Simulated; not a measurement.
**Cu: how settings move the results**

Aim, for Cu: sweep the mixing preconditioner, then test the SCF method.

Method: DFT PBE, scalar-relativistic, plane waves, PAW.

2 further runs of the same task are left out: 2 that didn't finish.

**1. The system as given**

The structure is tetragonal, space group I4/mmm (No. 139). The conventional cell has a = 2.886 Å, b = 2.886 Å, c = 2.752 Å, α = 90.00°, β = 90.00°, γ = 90.00°. Around Cu (site symmetry 4/mmm) lie 10 Cu at 2.46 to 2.75 Å.

As a file:

```cif
data_structure
_symmetry_space_group_name_H-M 'P 1'
_symmetry_Int_Tables_number 1
_cell_length_a 2.4611
_cell_length_b 2.4611
_cell_length_c 2.4611
_cell_angle_alpha 108.218
_cell_angle_beta 108.218
_cell_angle_gamma 112.008
_cell_volume 11.46
loop_
_atom_site_label
_atom_site_type_symbol
_atom_site_fract_x
_atom_site_fract_y
_atom_site_fract_z
_atom_site_occupancy
Cu1 Cu 0.00000 0.00000 0.00000 1
```

Source of the structure: the Materials Project (structure only). It is taken as it stands there.

**2. The base input**

input.yaml reads:

```yaml
crystal:
  lattice:
    - [-1.44279332, 1.44279332, 1.37608145]
    - [1.44279332, -1.44279332, 1.37608145]
    - [1.44279332, 1.44279332, -1.37608145]
  atoms:
    - { symbol: Cu, position: [0.0, 0.0, 0.0] }
basis:
  ecutwfc: 420
kpoints:
  mp_grid: { grid: [20, 20, 20] }
hamiltonian:
  xc: pbe
scf:
  occupations: { method: gaussian, width: 0.1 }
output:
  forces: true
  stress: true
  eigenvalues: true
  populations: true
```

Its results, from an earlier run: -6625.1242 eV/atom at zero smearing, pressure 7.29 GPa, largest force 0.000 eV/Å, no gap on the mesh, in 6 SCF cycles and 17 s.

**3. Mixing preconditioner: none**

input.yaml: that of step 2 with these lines changed.

```diff
@@ -15,2 +15,6 @@
   occupations: { method: gaussian, width: 0.1 }
+  mixing: { preconditioner: none }
+  max_iter: 120
+  lower_state_search: "off"
+  initial_density: { chi_scale: 0, normalization: atom }
 output:
@@ -19,2 +23 @@
   eigenvalues: true
-  populations: true
```

Started as:

```console
$ dft run input.yaml --threads 1 --pin off --max-ram 2560MiB --backend cpu --events-out ev --progress --plain --runs-dir out
```

The program printed, cut to the lines that bear on the results:

```text
Warning: RAYON_NUM_THREADS=1 ignored (pool sized by the plan → 1); use --threads N
[...]
Pseudopotentials: kind: paw
Pseudopotential: Cu, paw, valence charge 19, recommended cutoff 420 eV (normal), Cu.paw
Functional definition: PBE
[...]
Crystal: 1 atoms, lattice volume = 11.458 Å³
Basis set: ecut = 420 eV, 225 PW (Γ), exchange–correlation on 36×36×36 points (8 copies of the dense FFT grid, shifted against one another)
Bands: 14, of which v1, the nominal top of the filled ones, is band 10 counted from 1 (9 counted from 0)
Symmetry: 16 space group operations
Space group: I4/mmm (ITA 139), of the structure as read, at distance tolerance 2.3e-5 Å
k-points: 641 of 8000
[...]
SCF iter   1: F=—  HF=-6626.049889 eV  |F-HF|=—  |Δ(HF+E_count)|=         —  Δρ=2.62e-1  dr2=4.83e0  ethr=3.10e-3  ⟨swp⟩=5.3  Hψ=44220  notcnv=0
[...]
SCF iter   8: F=-6625.125318 eV  HF=-6625.125318 eV  |F-HF|=3.93e-10  |Δ(HF+E_count)|=   4.95e-9  Δρ=3.56e-6  dr2=8.76e-10  ethr=5.26e-10  ⟨swp⟩=5.8  Hψ=31165  notcnv=0
[...]
SCF converged after 8 iterations
Free energy (F): -6625.125318 eV
[...]
E sigma→0 (E₀):  -6625.124214 eV
Entropy (-TS):   -0.002208 eV (-2.208 meV/atom)
Fermi energy:    17.447466 eV
[...]
--- Forces (eV/Å), atoms counted from 1 ---
  atom   1  Cu     0.00000000     0.00000000     0.00000000
[...]
--- Stress (GPa, compression-positive) ---
        7.451521       0.000000       0.000000
        0.000000       7.451521       0.000000
        0.000000      -0.000000       6.970360
  P = ⅓ Tr σ = 7.2911 GPa (72.911 kbar)
--- Band table (eV; the first three rows and the last of 641) ---
  k-point 0: bands = ["-95.2274", "-52.5325", "-52.5271", "-52.5271", "7.7910", "14.1261", "14.3225", "14.3225", "15.2046", "15.4153", "42.3065", "42.3065", "43.5673", "46.0569"]
[...]
```

Run time: 16 s. Hardware: 1 thread of Intel Xeon at 2.50GHz (Skylake/Cascade Lake), shared host; peak memory 0.38 GiB.

Read-out: -6625.1242 eV/atom at zero smearing, pressure 7.29 GPa and no gap on the mesh.

**4. Mixing preconditioner set to kerker**

input.yaml: that of step 3 with these lines changed.

```diff
@@ -15,3 +15,3 @@
   occupations: { method: gaussian, width: 0.1 }
-  mixing: { preconditioner: none }
+  mixing: { preconditioner: kerker }
   max_iter: 120
```

Started as:

```console
$ dft run input.yaml --threads 1 --pin off --max-ram 2560MiB --backend cpu --events-out ev --progress --plain --runs-dir out
```

The program printed, cut to the lines that bear on the results:

```text
Warning: RAYON_NUM_THREADS=1 ignored (pool sized by the plan → 1); use --threads N
[...]
[... 3 set-up lines as earlier in the session ...]
[...]
Crystal: 1 atoms, lattice volume = 11.458 Å³
Basis set: ecut = 420 eV, 225 PW (Γ), exchange–correlation on 36×36×36 points (8 copies of the dense FFT grid, shifted against one another)
Bands: 14, of which v1, the nominal top of the filled ones, is band 10 counted from 1 (9 counted from 0)
[... 2 set-up lines as earlier in the session ...]
k-points: 641 of 8000
[...]
SCF iter   1: F=—  HF=-6626.049889 eV  |F-HF|=—  |Δ(HF+E_count)|=         —  Δρ=2.62e-1  dr2=4.83e0  ethr=3.10e-3  ⟨swp⟩=5.3  Hψ=44220  notcnv=0
[...]
SCF iter   8: F=-6625.125318 eV  HF=-6625.125318 eV  |F-HF|=5.24e-9  |Δ(HF+E_count)|=   4.04e-8  Δρ=1.42e-5  dr2=1.33e-8  ethr=5.26e-10  ⟨swp⟩=6.5  Hψ=42200  notcnv=0
[...]
SCF converged after 8 iterations
Free energy (F): -6625.125318 eV
[...]
E sigma→0 (E₀):  -6625.124214 eV
Entropy (-TS):   -0.002208 eV (-2.208 meV/atom)
Fermi energy:    17.447426 eV
[...]
--- Forces (eV/Å), atoms counted from 1 ---
  atom   1  Cu     0.00000000     0.00000000     0.00000000
[...]
--- Stress (GPa, compression-positive) ---
        7.451639       0.000000       0.000000
        0.000000       7.451639      -0.000000
        0.000000       0.000000       6.970318
  P = ⅓ Tr σ = 7.2912 GPa (72.912 kbar)
--- Band table (eV; the first three rows and the last of 641) ---
  k-point 0: bands = ["-95.2275", "-52.5326", "-52.5272", "-52.5272", "7.7909", "14.1261", "14.3225", "14.3225", "15.2046", "15.4152", "42.3065", "42.3065", "43.5673", "46.0569"]
[...]
```

Run time: 16 s. Hardware: 1 thread of Intel Xeon at 2.50GHz (Skylake/Cascade Lake), shared host; peak memory 0.38 GiB.

Read-out: -6625.1242 eV/atom at zero smearing, pressure 7.29 GPa and no gap on the mesh.

**5. Mixing preconditioner: ldos**

input.yaml: that of step 4 with these lines changed.

```diff
@@ -15,3 +15,3 @@
   occupations: { method: gaussian, width: 0.1 }
-  mixing: { preconditioner: kerker }
+  mixing: { preconditioner: ldos }
   max_iter: 120
```

Started as:

```console
$ dft run input.yaml --threads 1 --pin off --max-ram 2560MiB --backend cpu --events-out ev --progress --plain --runs-dir out
```

The program printed, cut to the lines that bear on the results:

```text
Warning: RAYON_NUM_THREADS=1 ignored (pool sized by the plan → 1); use --threads N
[...]
[... 3 set-up lines as earlier in the session ...]
[...]
Crystal: 1 atoms, lattice volume = 11.458 Å³
Basis set: ecut = 420 eV, 225 PW (Γ), exchange–correlation on 36×36×36 points (8 copies of the dense FFT grid, shifted against one another)
Bands: 14, of which v1, the nominal top of the filled ones, is band 10 counted from 1 (9 counted from 0)
[... 2 set-up lines as earlier in the session ...]
k-points: 641 of 8000
[...]
SCF iter   1: F=—  HF=-6626.049889 eV  |F-HF|=—  |Δ(HF+E_count)|=         —  Δρ=2.62e-1  dr2=4.83e0  ethr=3.10e-3  ⟨swp⟩=5.3  Hψ=44220  notcnv=0
[...]
SCF iter   8: F=-6625.125318 eV  HF=-6625.125318 eV  |F-HF|=1.40e-8  |Δ(HF+E_count)|=   3.79e-7  Δρ=1.83e-5  dr2=2.44e-8  ethr=5.26e-10  ⟨swp⟩=4.9  Hψ=37174  notcnv=0
[...]
SCF converged after 8 iterations
Free energy (F): -6625.125318 eV
[...]
E sigma→0 (E₀):  -6625.124214 eV
Entropy (-TS):   -0.002207 eV (-2.207 meV/atom)
Fermi energy:    17.447563 eV
[...]
--- Forces (eV/Å), atoms counted from 1 ---
  atom   1  Cu     0.00000000     0.00000000     0.00000000
[...]
--- Stress (GPa, compression-positive) ---
        7.451211       0.000000       0.000000
        0.000000       7.451211       0.000000
        0.000000       0.000000       6.970121
  P = ⅓ Tr σ = 7.2908 GPa (72.908 kbar)
--- Band table (eV; the first three rows and the last of 641) ---
  k-point 0: bands = ["-95.2272", "-52.5323", "-52.5269", "-52.5269", "7.7910", "14.1263", "14.3227", "14.3227", "15.2048", "15.4155", "42.3065", "42.3065", "43.5673", "46.0570"]
[...]
```

Wall time 19 s (1 thread of Intel Xeon at 2.50GHz (Skylake/Cascade Lake), shared host); peak memory 0.38 GiB.

This run gives -6625.1242 eV/atom at zero smearing, pressure 7.29 GPa and no gap on the mesh.

**6. Mixing preconditioner: resta**

input.yaml: that of step 5 with these lines changed.

```diff
@@ -15,3 +15,3 @@
   occupations: { method: gaussian, width: 0.1 }
-  mixing: { preconditioner: ldos }
+  mixing: { preconditioner: resta, eps_inf: 10 }
   max_iter: 120
```

Started as:

```console
$ dft run input.yaml --threads 1 --pin off --max-ram 2560MiB --backend cpu --events-out ev --progress --plain --runs-dir out
```

The program printed, cut to the lines that bear on the results:

```text
Warning: RAYON_NUM_THREADS=1 ignored (pool sized by the plan → 1); use --threads N
[...]
[... 3 set-up lines as earlier in the session ...]
[...]
Crystal: 1 atoms, lattice volume = 11.458 Å³
Basis set: ecut = 420 eV, 225 PW (Γ), exchange–correlation on 36×36×36 points (8 copies of the dense FFT grid, shifted against one another)
Bands: 14, of which v1, the nominal top of the filled ones, is band 10 counted from 1 (9 counted from 0)
[... 2 set-up lines as earlier in the session ...]
k-points: 641 of 8000
[...]
SCF iter   1: F=—  HF=-6626.049889 eV  |F-HF|=—  |Δ(HF+E_count)|=         —  Δρ=2.62e-1  dr2=4.83e0  ethr=3.10e-3  ⟨swp⟩=5.3  Hψ=44220  notcnv=0
[...]
SCF iter   8: F=-6625.125318 eV  HF=-6625.125318 eV  |F-HF|=3.24e-9  |Δ(HF+E_count)|=   7.87e-9  Δρ=1.02e-5  dr2=6.89e-9  ethr=5.26e-10  ⟨swp⟩=6.5  Hψ=40379  notcnv=0
[...]
SCF converged after 8 iterations
Free energy (F): -6625.125318 eV
[...]
E sigma→0 (E₀):  -6625.124214 eV
Entropy (-TS):   -0.002208 eV (-2.208 meV/atom)
Fermi energy:    17.447439 eV
[...]
--- Forces (eV/Å), atoms counted from 1 ---
  atom   1  Cu     0.00000000     0.00000000    -0.00000000
[...]
--- Stress (GPa, compression-positive) ---
        7.451606      -0.000000      -0.000000
       -0.000000       7.451606      -0.000000
        0.000000       0.000000       6.970372
  P = ⅓ Tr σ = 7.2912 GPa (72.912 kbar)
--- Band table (eV; the first three rows and the last of 641) ---
  k-point 0: bands = ["-95.2274", "-52.5326", "-52.5271", "-52.5271", "7.7909", "14.1261", "14.3225", "14.3225", "15.2046", "15.4153", "42.3065", "42.3065", "43.5673", "46.0569"]
[...]
```

Run time: 18 s. Hardware: 1 thread of Intel Xeon at 2.50GHz (Skylake/Cascade Lake), shared host; peak memory 0.38 GiB.

Read-out: -6625.1242 eV/atom at zero smearing, pressure 7.29 GPa and no gap on the mesh.

**7. The sweep of the mixing preconditioner side by side**

Each run starts from the atoms' densities, without the program's better default start.

```csv
mixing preconditioner,converged,SCF cycles,energy above the lowest (meV/atom),CPU time
none,yes,8,0.00,15 s
kerker,yes,8,0.00,16 s
ldos,yes,8,0.00,19 s
resta,yes,8,0.00,18 s
```

The times were taken beside other jobs on the same host; read them as orders of magnitude.

Residual dr2 (eV) at cycles 1, 3, 5 and 9:

| mixing preconditioner | 1 | 3 | 5 | 9 |
| --- | --- | --- | --- | --- |
| none | 4.8e+00 | 3.1e-02 | 3.6e-04 | done |
| kerker | 4.8e+00 | 3.4e-01 | 1.9e-03 | done |
| ldos | 4.8e+00 | 2.3e-01 | 8.4e-04 | done |
| resta | 4.8e+00 | 2.8e-01 | 5.6e-04 | done |

**8. SCF method set to broyden**

input.yaml: that of step 6 with these lines changed.

```diff
@@ -15,3 +15,3 @@
   occupations: { method: gaussian, width: 0.1 }
-  mixing: { preconditioner: resta, eps_inf: 10 }
+  mixing: { algorithm: broyden }
   max_iter: 120
```

Started as:

```console
$ dft run input.yaml --threads 1 --pin off --max-ram 2560MiB --backend cpu --events-out ev --progress --plain --runs-dir out
```

The program printed, cut to the lines that bear on the results:

```text
Warning: RAYON_NUM_THREADS=1 ignored (pool sized by the plan → 1); use --threads N
[...]
[... 3 set-up lines as earlier in the session ...]
[...]
Crystal: 1 atoms, lattice volume = 11.458 Å³
Basis set: ecut = 420 eV, 225 PW (Γ), exchange–correlation on 36×36×36 points (8 copies of the dense FFT grid, shifted against one another)
Bands: 14, of which v1, the nominal top of the filled ones, is band 10 counted from 1 (9 counted from 0)
[... 2 set-up lines as earlier in the session ...]
k-points: 641 of 8000
[...]
SCF iter   1: F=—  HF=-6626.049889 eV  |F-HF|=—  |Δ(HF+E_count)|=         —  Δρ=2.62e-1  dr2=4.83e0  ethr=3.10e-3  ⟨swp⟩=5.3  Hψ=44218  notcnv=0
[...]
SCF iter   7: F=-6625.125318 eV  HF=-6625.125318 eV  |F-HF|=8.92e-8  |Δ(HF+E_count)|=   1.58e-6  Δρ=3.49e-5  dr2=8.75e-8  ethr=5.26e-10  ⟨swp⟩=5.1  Hψ=40311  notcnv=0
[...]
SCF converged after 7 iterations
Stability not checked: this state was not tested for a lower state beside it, because the mixer in use, unlike msr1, does not test its closes by its own steps (another_mixer; see scf.mixing.algorithm and scf.lower_state_search)
Free energy (F): -6625.125318 eV
[...]
E sigma→0 (E₀):  -6625.124214 eV
Entropy (-TS):   -0.002207 eV (-2.207 meV/atom)
Fermi energy:    17.447694 eV
[...]
--- Forces (eV/Å), atoms counted from 1 ---
  atom   1  Cu     0.00000000     0.00000000    -0.00000000
[...]
--- Stress (GPa, compression-positive) ---
        7.451006       0.000000       0.000000
        0.000000       7.451006      -0.000000
        0.000000      -0.000000       6.969972
  P = ⅓ Tr σ = 7.2907 GPa (72.907 kbar)
--- Band table (eV; the first three rows and the last of 641) ---
  k-point 0: bands = ["-95.2269", "-52.5321", "-52.5266", "-52.5266", "7.7910", "14.1265", "14.3228", "14.3228", "15.2050", "15.4157", "42.3065", "42.3065", "43.5673", "46.0570"]
[...]
```

It took 17 s on 1 thread of Intel Xeon at 2.50GHz (Skylake/Cascade Lake), shared host; peak memory 0.38 GiB.

Result: -6625.1242 eV/atom at zero smearing, pressure 7.29 GPa and no gap on the mesh.

**9. SCF method set to msr1**

input.yaml: that of step 8 with these lines changed.

```diff
@@ -15,3 +15,3 @@
   occupations: { method: gaussian, width: 0.1 }
-  mixing: { algorithm: broyden }
+  mixing: { algorithm: msr1 }
   max_iter: 120
```

Started as:

```console
$ dft run input.yaml --threads 1 --pin off --max-ram 2560MiB --backend cpu --events-out ev --progress --plain --runs-dir out
```

The program printed, cut to the lines that bear on the results:

```text
Warning: RAYON_NUM_THREADS=1 ignored (pool sized by the plan → 1); use --threads N
[...]
[... 3 set-up lines as earlier in the session ...]
[...]
Crystal: 1 atoms, lattice volume = 11.458 Å³
Basis set: ecut = 420 eV, 225 PW (Γ), exchange–correlation on 36×36×36 points (8 copies of the dense FFT grid, shifted against one another)
Bands: 14, of which v1, the nominal top of the filled ones, is band 10 counted from 1 (9 counted from 0)
[... 2 set-up lines as earlier in the session ...]
k-points: 641 of 8000
[...]
SCF iter   1: F=—  HF=-6626.049889 eV  |F-HF|=—  |Δ(HF+E_count)|=         —  Δρ=2.62e-1  dr2=4.83e0  ethr=3.10e-3  ⟨swp⟩=5.3  Hψ=44220  notcnv=0
[...]
SCF iter   8: F=-6625.125318 eV  HF=-6625.125318 eV  |F-HF|=3.93e-10  |Δ(HF+E_count)|=   4.95e-9  Δρ=3.56e-6  dr2=8.76e-10  ethr=5.26e-10  ⟨swp⟩=5.8  Hψ=31165  notcnv=0
[...]
SCF converged after 8 iterations
Free energy (F): -6625.125318 eV
[...]
E sigma→0 (E₀):  -6625.124214 eV
Entropy (-TS):   -0.002208 eV (-2.208 meV/atom)
Fermi energy:    17.447466 eV
[...]
--- Forces (eV/Å), atoms counted from 1 ---
  atom   1  Cu     0.00000000     0.00000000     0.00000000
[...]
--- Stress (GPa, compression-positive) ---
        7.451521       0.000000       0.000000
        0.000000       7.451521       0.000000
        0.000000      -0.000000       6.970360
  P = ⅓ Tr σ = 7.2911 GPa (72.911 kbar)
--- Band table (eV; the first three rows and the last of 641) ---
  k-point 0: bands = ["-95.2274", "-52.5325", "-52.5271", "-52.5271", "7.7910", "14.1261", "14.3225", "14.3225", "15.2046", "15.4153", "42.3065", "42.3065", "43.5673", "46.0569"]
[...]
```

Run time: 16 s. Hardware: 1 thread of Intel Xeon at 2.50GHz (Skylake/Cascade Lake), shared host; peak memory 0.38 GiB.

Result: -6625.1242 eV/atom at zero smearing, pressure 7.29 GPa and no gap on the mesh.

**10. SCF method: direct-min**

input.yaml: that of step 9 with these lines changed.

```diff
@@ -15,6 +15,3 @@
   occupations: { method: gaussian, width: 0.1 }
-  mixing: { algorithm: msr1 }
-  max_iter: 120
-  lower_state_search: "off"
-  initial_density: { chi_scale: 0, normalization: atom }
+  algorithm: direct_min
 output:
```

Started as:

```console
$ dft run input.yaml --threads 1 --pin off --max-ram 2560MiB --backend cpu --events-out ev --progress --plain --runs-dir out
```

The program printed, cut to the lines that bear on the results:

```text
Warning: RAYON_NUM_THREADS=1 ignored (pool sized by the plan → 1); use --threads N
[...]
[... 3 set-up lines as earlier in the session ...]
[...]
Crystal: 1 atoms, lattice volume = 11.458 Å³
Basis set: ecut = 420 eV, 225 PW (Γ), exchange–correlation on 36×36×36 points (8 copies of the dense FFT grid, shifted against one another)
Bands: 14, of which v1, the nominal top of the filled ones, is band 10 counted from 1 (9 counted from 0)
[... 2 set-up lines as earlier in the session ...]
k-points: 641 of 8000
[...]
SCF iter   1: F=—  HF=-6625.125237 eV  |F-HF|=—  |Δ(HF+E_count)|=         —  Δρ=9.52e-4  dr2=2.10e-5  ethr=1.77e-3  ⟨swp⟩=7.3  Hψ=39718  notcnv=0
[...]
SCF iter   4: F=-6625.125318 eV  HF=-6625.125318 eV  |F-HF|=8.46e-11  |Δ(HF+E_count)|=   5.50e-8  Δρ=1.25e-6  dr2=1.40e-10  ethr=2.62e-10  ⟨swp⟩=2.0  Hψ=15106  notcnv=0  defer=1
[...]
SCF converged after 4 iterations
Stability not checked: this state was not tested for a lower state beside it, because a direct minimisation reached the state, and no test of it is asked (direct_minimisation; see scf.lower_state_search)
Free energy (F): -6625.125318 eV
[...]
E sigma→0 (E₀):  -6625.124214 eV
Entropy (-TS):   -0.002208 eV (-2.208 meV/atom)
Fermi energy:    17.447483 eV
[...]
--- Forces (eV/Å), atoms counted from 1 ---
  atom   1  Cu     0.00000000     0.00000000     0.00000000
[...]
--- Stress (GPa, compression-positive) ---
        7.451435      -0.000000       0.000000
       -0.000000       7.451435       0.000000
        0.000000      -0.000000       6.970303
  P = ⅓ Tr σ = 7.2911 GPa (72.911 kbar)
--- Band table (eV; the first three rows and the last of 641) ---
  k-point 0: bands = ["-95.2273", "-52.5325", "-52.5270", "-52.5270", "7.7910", "14.1262", "14.3225", "14.3225", "15.2046", "15.4153", "42.3065", "42.3065", "43.5673", "46.0569"]
[...]
```

Wall time 26 s (1 thread of Intel Xeon at 2.50GHz (Skylake/Cascade Lake), shared host); peak memory 0.58 GiB.

Read-out: -6625.1242 eV/atom at zero smearing, pressure 7.29 GPa and no gap on the mesh.

**11. SCF method: davidson**

input.yaml: that of step 10 with these lines changed.

```diff
@@ -15,3 +15,3 @@
   occupations: { method: gaussian, width: 0.1 }
-  algorithm: direct_min
+  eigensolver: { kind: davidson }
 output:
```

Started as:

```console
$ dft run input.yaml --threads 1 --pin off --max-ram 2560MiB --backend cpu --events-out ev --progress --plain --runs-dir out
```

The program printed, cut to the lines that bear on the results:

```text
Warning: RAYON_NUM_THREADS=1 ignored (pool sized by the plan → 1); use --threads N
[...]
[... 3 set-up lines as earlier in the session ...]
[...]
Crystal: 1 atoms, lattice volume = 11.458 Å³
Basis set: ecut = 420 eV, 225 PW (Γ), exchange–correlation on 36×36×36 points (8 copies of the dense FFT grid, shifted against one another)
Bands: 14, of which v1, the nominal top of the filled ones, is band 10 counted from 1 (9 counted from 0)
[... 2 set-up lines as earlier in the session ...]
k-points: 641 of 8000
[...]
SCF iter   1: F=—  HF=-6625.125237 eV  |F-HF|=—  |Δ(HF+E_count)|=         —  Δρ=9.52e-4  dr2=2.10e-5  ethr=1.77e-3  ⟨swp⟩=7.3  Hψ=39718  notcnv=0
[...]
SCF iter   6: F=-6625.125318 eV  HF=-6625.125318 eV  |F-HF|=0.00e0  |Δ(HF+E_count)|=  2.27e-11  Δρ=1.24e-7  dr2=5.52e-13  ethr=1.00e-12  ⟨swp⟩=2.0  Hψ=15103  notcnv=0
[...]
SCF converged after 6 iterations
Free energy (F): -6625.125318 eV
[...]
E sigma→0 (E₀):  -6625.124214 eV
Entropy (-TS):   -0.002208 eV (-2.208 meV/atom)
Fermi energy:    17.447479 eV
[...]
--- Forces (eV/Å), atoms counted from 1 ---
  atom   1  Cu     0.00000000     0.00000000     0.00000000
[...]
--- Stress (GPa, compression-positive) ---
        7.451534       0.000000      -0.000000
        0.000000       7.451534       0.000000
        0.000000       0.000000       6.970336
  P = ⅓ Tr σ = 7.2911 GPa (72.911 kbar)
--- Band table (eV; the first three rows and the last of 641) ---
  k-point 0: bands = ["-95.2273", "-52.5325", "-52.5270", "-52.5270", "7.7910", "14.1262", "14.3225", "14.3225", "15.2046", "15.4153", "42.3065", "42.3065", "43.5673", "46.0569"]
[...]
```

Wall time 21 s (1 thread of Intel Xeon at 2.50GHz (Skylake/Cascade Lake), shared host); peak memory 0.37 GiB.

Read-out: -6625.1242 eV/atom at zero smearing, pressure 7.29 GPa and no gap on the mesh.

**12. What the SCF method changes**

Broyden and MSR1 are mixers and start from plain atomic densities here; direct minimisation and the Davidson eigensolver start from the program's default start, so the two pairs are not like for like.

```csv
SCF method,converged,SCF cycles,energy above the lowest (meV/atom),CPU time
broyden,yes,7,0.00,17 s
msr1,yes,8,0.00,16 s
direct-min,yes,4,0.00,25 s
davidson,yes,6,0.00,21 s
```

CPU times come from a shared host, so they are rough.

Residual dr2 (eV) at cycles 1, 3, 5 and 9:

```csv
SCF method,1,3,5,9
broyden,4.8e+00,1.7e-01,4.1e-05,done
msr1,4.8e+00,3.1e-02,3.6e-04,done
direct-min,2.1e-05,5.0e-08,done,done
davidson,2.1e-05,8.4e-07,1.3e-11,done
```

**13. What came out**

| quantity | value |
| --- | --- |
| fewest cycles, mixing preconditioner | 8 with none, kerker, ldos and resta |
| fewest cycles, SCF method | 4 with direct-min |

What this shows: The mixing preconditioner leaves the count of cycles at 8. All converged runs end on the same energy: here the setting changes the path, not the answer. For the SCF method, the fewest cycles, 4, come with direct-min; the most, 8, with msr1. Cycles differ in cost: the least time, 16 s, goes to msr1, and the two pairs had different starts.
